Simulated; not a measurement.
# CH4BF3O: single points with varied inputs, part 2 of 2

Gaussian basis; the settings change from run to run.

## 7. wB97M-V/x2c-TZVPPall

The input, in.yaml:

```yaml
crystal:
  periodic: [false, false, false]
  atoms:
    - {symbol: C, position_ang: [0.007503, -1.033434, 0.799958]}
    - {symbol: O, position_ang: [0.654146, -0.212033, -0.186349]}
    - {symbol: B, position_ang: [-0.277126, 1.022246, -0.875880]}
    - {symbol: F, position_ang: [-1.186113, 0.332161, -1.595818]}
    - {symbol: F, position_ang: [0.673339, 1.692620, -1.567628]}
    - {symbol: F, position_ang: [-0.777412, 1.682109, 0.201986]}
    - {symbol: H, position_ang: [0.684065, -1.838130, 1.084125]}
    - {symbol: H, position_ang: [-0.875774, -1.441611, 0.315910]}
    - {symbol: H, position_ang: [-0.282511, -0.434625, 1.663091]}
    - {symbol: H, position_ang: [1.462981, 0.179598, 0.163504]}
basis:
  gaussian: {orbitals: x2c-TZVPPall}
hamiltonian: {xc: {name: wB97M-V}}
output: {forces: true}
```

Launch:

```
> dft run in.yaml --threads 4 --pin off --events-out ev --progress --plain --max-ram 10444MiB
```

Output (excerpt; [...] marks lines left out):

```text
Functional definition: wB97M-V
  name "wB97M-V"
  cite "Mardirossian & Head-Gordon, J. Chem. Phys. 144, 214110 (2016) doi:10.1063/1.4952647"
  cite "Becke, J. Chem. Phys. 107, 8554 (1997) doi:10.1063/1.475007"
  cite "Vydrov & Van Voorhis, J. Chem. Phys. 133, 244103 (2010) doi:10.1063/1.3521275"
  # Of w^i u^j: cxij and so on, Table III.
[...]
  gx(w, u) = 1 - cx + cx01*u + cx10*w
  gss(w, u) = css00 + css04*u^4 + css10*w + css20*w^2 + css43*w^4*u^3
  gos(w, u) = cos00 + cos10*w + (cos20 + cos21*u)*w^2 + (cos60 + cos61*u)*w^6
[...]
      + integral(e_c_pw_mod_opposite_spin*gos(b97_w_opposite, b97_u_opposite)) + vv10(b, c)
1205 factors; their error is unknown
277 factors; integrals over basis functions are off by at most 8.7e-6 eV
[...]
Relativity: scalar
Atom 0 at     0.007503    -1.033434     0.799958 Å, force    -0.156930    -0.186247     0.214222 eV/Å
Atom 1 at     0.654146    -0.212033    -0.186349 Å, force     0.230069     0.088110    -0.078896 eV/Å
Atom 2 at    -0.277126     1.022246    -0.875880 Å, force     0.005779     0.002444    -0.018149 eV/Å
Atom 3 at    -1.186113     0.332161    -1.595818 Å, force    -0.159081    -0.139097    -0.116604 eV/Å
Atom 4 at     0.673339     1.692620    -1.567628 Å, force     0.168549     0.109726    -0.113024 eV/Å
Atom 5 at    -0.777412     1.682109     0.201986 Å, force    -0.080332     0.093055     0.204205 eV/Å
Atom 6 at     0.684065    -1.838130     1.084125 Å, force    -0.070354     0.077252    -0.022829 eV/Å
Atom 7 at    -0.875774    -1.441611     0.315910 Å, force     0.075874     0.037081     0.042749 eV/Å
Atom 8 at    -0.282511    -0.434625     1.663091 Å, force     0.027587    -0.054518    -0.082923 eV/Å
Atom 9 at     1.462981     0.179598     0.163504 Å, force    -0.041161    -0.027805    -0.028750 eV/Å
Dipole moment:     0.479749    -0.695450     0.720908 e Å
```

It took 3.2 s on 4 threads of AMD EPYC 9R45, shared host; peak memory 0.8 GiB.

Largest force 0.324 eV/Å, dipole 5.33 D.

## 8. HF/cc-pVTZ

Changes to in.yaml since step 7:

```diff
@@ -14,4 +14,4 @@
 basis:
-  gaussian: {orbitals: x2c-TZVPPall}
-hamiltonian: {xc: {name: wB97M-V}}
+  gaussian: {orbitals: cc-pVTZ}
+hamiltonian: {xc: {name: HF}}
 output: {forces: true}
```

The command is unchanged.

Output (excerpt; [...] marks lines left out):

```text
Functional definition: HF
  name "HF"
  cite "Fock, Z. Phys. 61, 126 (1930) doi:10.1007/BF01340294"
  parent pbe
[...]
1481 factors; their error is unknown
[...]
mean field -11930.25821091 eV, -438.4289026316 hartree, gradient 9.3e-6 eV, S^2 0.000000; 0 other end points of the search recorded, 0 dependent functions left out
[...]
reference -11930.25821091 eV, -438.4289026316 hartree; 25, 25 occupied and 211, 211 virtual orbitals, 1481 factors
Total energy: -11930.25821091 eV, -438.4289026316 hartree
Atom 0 at     0.007503    -1.033434     0.799958 Å, force    -0.149316    -0.208046     0.029763 eV/Å
Atom 1 at     0.654146    -0.212033    -0.186349 Å, force     0.630938     0.574016     0.739384 eV/Å
Atom 2 at    -0.277126     1.022246    -0.875880 Å, force    -0.118601     0.221616    -0.234306 eV/Å
Atom 3 at    -1.186113     0.332161    -1.595818 Å, force     0.553700     0.476189     0.447610 eV/Å
Atom 4 at     0.673339     1.692620    -1.567628 Å, force    -0.642401    -0.383709     0.431021 eV/Å
Atom 5 at    -0.777412     1.682109     0.201986 Å, force     0.324314    -0.416806    -0.706431 eV/Å
Atom 6 at     0.684065    -1.838130     1.084125 Å, force    -0.219283     0.302415    -0.100566 eV/Å
Atom 7 at    -0.875774    -1.441611     0.315910 Å, force     0.327879     0.132495     0.196365 eV/Å
Atom 8 at    -0.282511    -0.434625     1.663091 Å, force     0.156718    -0.209526    -0.343183 eV/Å
Atom 9 at     1.462981     0.179598     0.163504 Å, force    -0.863949    -0.488643    -0.459656 eV/Å
Dipole moment:     0.491745    -0.723803     0.761734 e Å
```

Wall time 1 s (4 threads of AMD EPYC 9R45, shared host).

Largest force 1.129 eV/Å, dipole 5.57 D.

## 9. PBE-QIDH/def2-SVPD

Options: charge -1, multiplicity 2, finite nuclei, relativity set to none.

Changes to in.yaml since step 8:

```diff
@@ -14,4 +14,6 @@
 basis:
-  gaussian: {orbitals: cc-pVTZ}
-hamiltonian: {xc: {name: HF}}
+  gaussian: {orbitals: def2-SVPD, nuclear_model: gaussian}
+total_charge: -1
+magnetization: {spin_polarized: true, initial_magnetization: 1}
+hamiltonian: {xc: {name: PBE-QIDH}, pseudopotentials: {relativity: none}}
 output: {forces: true}
```

The command is unchanged.

Output (excerpt; [...] marks lines left out):

```text
Functional definition: PBE-QIDH
  name "PBE-QIDH"
  cite "Brémond, Sancho-García, Pérez-Jiménez & Adamo, J. Chem. Phys. 141, 031101 (2014) doi:10.1063/1.4890314"
  cite "Perdew, Burke & Ernzerhof, Phys. Rev. Lett. 77, 3865 (1996) doi:10.1103/PhysRevLett.77.3865"
[...]
1601 factors; integrals over basis functions are off by at most 8.8e-4 eV
[...]
mean field -11945.22352145 eV, -438.9788676500 hartree, gradient 4.0e-6 eV, S^2 0.750416; 2 other end points of the search recorded, 0 dependent functions left out
6 core orbitals not correlated: weight in the atoms' cores, before any rotation towards them, 1.000 or more for the frozen orbitals, at most 0.000 for the correlated occupied ones
reference -11945.22353717 eV, -438.9788682276 hartree; 20, 19 occupied and 138, 139 virtual orbitals, 1601 factors
second order -31.61049980 eV of doubles, -0.00000000 eV of singles
[...]
Atom 0 at     0.007503    -1.033434     0.799958 Å, force     0.079020     0.282409    -0.496479 eV/Å
Atom 1 at     0.654146    -0.212033    -0.186349 Å, force    -2.159572    -0.103681    -0.542210 eV/Å
Atom 2 at    -0.277126     1.022246    -0.875880 Å, force     1.376266    -1.217224     1.028607 eV/Å
Atom 3 at    -1.186113     0.332161    -1.595818 Å, force    -0.518175    -0.010600    -0.434810 eV/Å
Atom 4 at     0.673339     1.692620    -1.567628 Å, force    -0.160103     0.330922    -0.352384 eV/Å
Atom 5 at    -0.777412     1.682109     0.201986 Å, force    -0.403345     0.379865    -0.037137 eV/Å
Atom 6 at     0.684065    -1.838130     1.084125 Å, force     0.243858     0.014068     0.032628 eV/Å
Atom 7 at    -0.875774    -1.441611     0.315910 Å, force    -0.150352    -0.057528    -0.133500 eV/Å
Atom 8 at    -0.282511    -0.434625     1.663091 Å, force     0.076177     0.081938     0.175854 eV/Å
Atom 9 at     1.462981     0.179598     0.163504 Å, force     1.616226     0.299829     0.759432 eV/Å
Dipole moment:    -1.014031    -0.062669    -0.137156 e Å
```

Wall time 7 s (4 threads of AMD EPYC 9R45, shared host); peak memory 0.98 GiB.

Largest force 2.229 eV/Å, ⟨S²⟩ 0.750.

## 10. r2SCAN0/6-31G*

Options: finite nuclei.

Changes to in.yaml since step 9:

```diff
@@ -14,6 +14,4 @@
 basis:
-  gaussian: {orbitals: def2-SVPD, nuclear_model: gaussian}
-total_charge: -1
-magnetization: {spin_polarized: true, initial_magnetization: 1}
-hamiltonian: {xc: {name: PBE-QIDH}, pseudopotentials: {relativity: none}}
+  gaussian: {orbitals: "6-31G*", nuclear_model: gaussian}
+hamiltonian: {xc: {name: r2SCAN0}}
 output: {forces: true}
```

Launched as before.

Output (excerpt; [...] marks lines left out):

```text
Functional definition: r2SCAN0
  name "r2SCAN0"
  cite "Bursch, Neugebauer, Ehlert & Grimme, J. Chem. Phys. 156, 134105 (2022) doi:10.1063/5.0086040"
  cite "Furness, Kaplan, Ning, Perdew & Sun, J. Phys. Chem. Lett. 11, 8208 (2020) doi:10.1021/acs.jpclett.0c02405"
  cite "Furness, Kaplan, Ning, Perdew & Sun, J. Phys. Chem. Lett. 11, 9248 (2020) doi:10.1021/acs.jpclett.0c03077"
  parent r2scan
[...]
913 factors; integrals over basis functions are off by at most 6.6e-4 eV
[...]
mean field -11973.98386666 eV, -440.0357908420 hartree, gradient 1.1e-5 eV, S^2 0.000000; 0 other end points of the search recorded, 0 dependent functions left out
[...]
reference -11973.98387106 eV, -440.0357910038 hartree; 25, 25 occupied and 73, 73 virtual orbitals, 913 factors
Total energy: -11973.98387106 eV, -440.0357910038 hartree
Atom 0 at     0.007503    -1.033434     0.799958 Å, force    -0.039182     0.007440     0.076244 eV/Å
Atom 1 at     0.654146    -0.212033    -0.186349 Å, force    -0.086600    -0.039162    -0.047050 eV/Å
Atom 2 at    -0.277126     1.022246    -0.875880 Å, force    -0.174542     0.209127    -0.118928 eV/Å
Atom 3 at    -1.186113     0.332161    -1.595818 Å, force     0.140026     0.001556     0.129695 eV/Å
Atom 4 at     0.673339     1.692620    -1.567628 Å, force    -0.061583    -0.157007     0.146711 eV/Å
Atom 5 at    -0.777412     1.682109     0.201986 Å, force     0.127233    -0.185182    -0.074767 eV/Å
Atom 6 at     0.684065    -1.838130     1.084125 Å, force    -0.031272     0.055558    -0.034139 eV/Å
Atom 7 at    -0.875774    -1.441611     0.315910 Å, force     0.086040     0.084132    -0.027465 eV/Å
Atom 8 at    -0.282511    -0.434625     1.663091 Å, force     0.018868    -0.008075    -0.075396 eV/Å
Atom 9 at     1.462981     0.179598     0.163504 Å, force     0.021012     0.031615     0.025097 eV/Å
Dipole moment:     0.487478    -0.683659     0.741487 e Å
```

It took 0.85 s on 4 threads of AMD EPYC 9R45, shared host.

Largest force 0.297 eV/Å, dipole 5.38 D.

## 11. All runs side by side

| level | charge | multiplicity | geometry | functions | energy (eV) | time |
| --- | --- | --- | --- | --- | --- | --- |
| wB97/6-31G | 0 | 1 | relaxed | 62 | -11975.998 | 0.6 s |
| wPBEh/x2c-TZVPPall | 0 | 1 | relaxed | 242 | -11984.733 | 1.7 s |
| SPW92/6-31G | 0 | 1 | scaled | 62 | -11890.588 | 0.25 s |
| SVWN5/STO-3G | 0 | 1 | relaxed | 34 | -11726.066 | 0.15 s |
| CAM-B3LYP/aug-cc-pVTZ | 0 | 1 | relaxed | 368 | -11983.016 | 2.8 s |
| wB97M-V/x2c-TZVPPall | 0 | 1 | relaxed | 242 | -11992.309 | 3.2 s |
| HF/cc-pVTZ | 0 | 1 | relaxed | 236 | -11930.258 | 1 s |
| PBE-QIDH/def2-SVPD | -1 | 2 | relaxed | 164 | -11955.760 | 7 s |
| r2SCAN0/6-31G* | 0 | 1 | relaxed | 98 | -11973.984 | 0.85 s |

## 12. Results

What follows sums up all 2 parts.

```
                                         quantity                    value
                                             runs                        9
                                         quickest     SVWN5/STO-3G, 0.15 s
                                          slowest  PBE-QIDH/def2-SVPD, 7 s
spread of total energies, same state and geometry                 266.2 eV
                  dipole, same state and geometry           5.33 to 5.57 D
```

**Reading.** Run time spans a factor of 47, from SVWN5/STO-3G to PBE-QIDH/def2-SVPD. The jobs differ in tasks and options as well as level. Total energies at one charge and spin differ by 266 eV between levels, so only differences within one level mean anything. At the PBE0-D4/def2-TZVP geometry and in the same state, the sound runs without point charges leave forces up to 1.13 eV/Å (HF/cc-pVTZ), against 9.0 eV/Å where the atoms were moved. At that geometry and state the dipole changes by 4 % between the lowest and highest value.
